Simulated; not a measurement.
# LiRh: convergence with smearing width

Input of the first run (smearing width 0.3 eV); the others differ in this setting and in those tied to it:

The input input.yaml:

```yaml
crystal:
  lattice:
    - [2.6523004602, 0.0, 0.0]
    - [-1.3261502301, 2.296959577, 0.0]
    - [0.0, 0.0, 4.32660441]
  atoms:
    - { symbol: Rh, position: [0.6666666667, 0.3333333333, 0.0] }
    - { symbol: Li, position: [0.0, 0.0, 0.5] }
hamiltonian:
  xc: pbe
  pseudopotentials: { kind: paw }
kpoints:
  mp_grid: { grid: [10, 10, 5] }
scf:
  occupations: { method: cold, width: 0.3 }
output:
  forces: true
  stress: true
  eigenvalues: true
```

Potentials or basis: built-in PAW.

Command:

```sh
$ dft run input.yaml --threads 2 --pin off --max-ram 5632MiB --backend cpu --events-out ev --progress --plain --runs-dir out
```

The cell comes from a database or a generator and needn't be the stable form of this composition.

Hardware: 2 threads of Intel(R) Xeon(R) Processor @ 2.50GHz (Skylake/Cascade Lake) (shared host).

Q: The values tried are 0.3 eV, 0.2 eV, 0.15 eV, 0.1 eV, 0.05 eV, 0.025 eV, 0.01 eV, 0.005 eV, loosest first. From which on does the energy stay within 1 meV/atom of the tightest run that finished?

A: From 0.1 eV on.

```csv
smearing width,"energy less the tightest run, at zero smearing (meV/atom)",pressure (GPa),SCF cycles,CPU time (s),peak memory (GiB)
0.3 eV,-5.81,2.17,6,2.8,0.31
0.2 eV,-3.46,2.20,6,2.7,0.31
0.15 eV,-1.90,2.24,6,2.7,0.31
0.1 eV,-0.33,2.25,7,3.1,0.31
0.05 eV,0.19,2.22,7,3,0.31
0.025 eV,0.05,2.21,8,3.3,0.31
0.01 eV,-0.01,2.21,6,3,0.31
0.005 eV,0.00,2.21,7,3,0.31
```

Against the tightest run, the pressure stays within 0.1 GPa from 0.3 eV on. Narrower smearing needs a denser k mesh, so at a fixed mesh the narrowest width isn't the most accurate. The tightest run that finished is the yardstick and may itself not be fully converged.
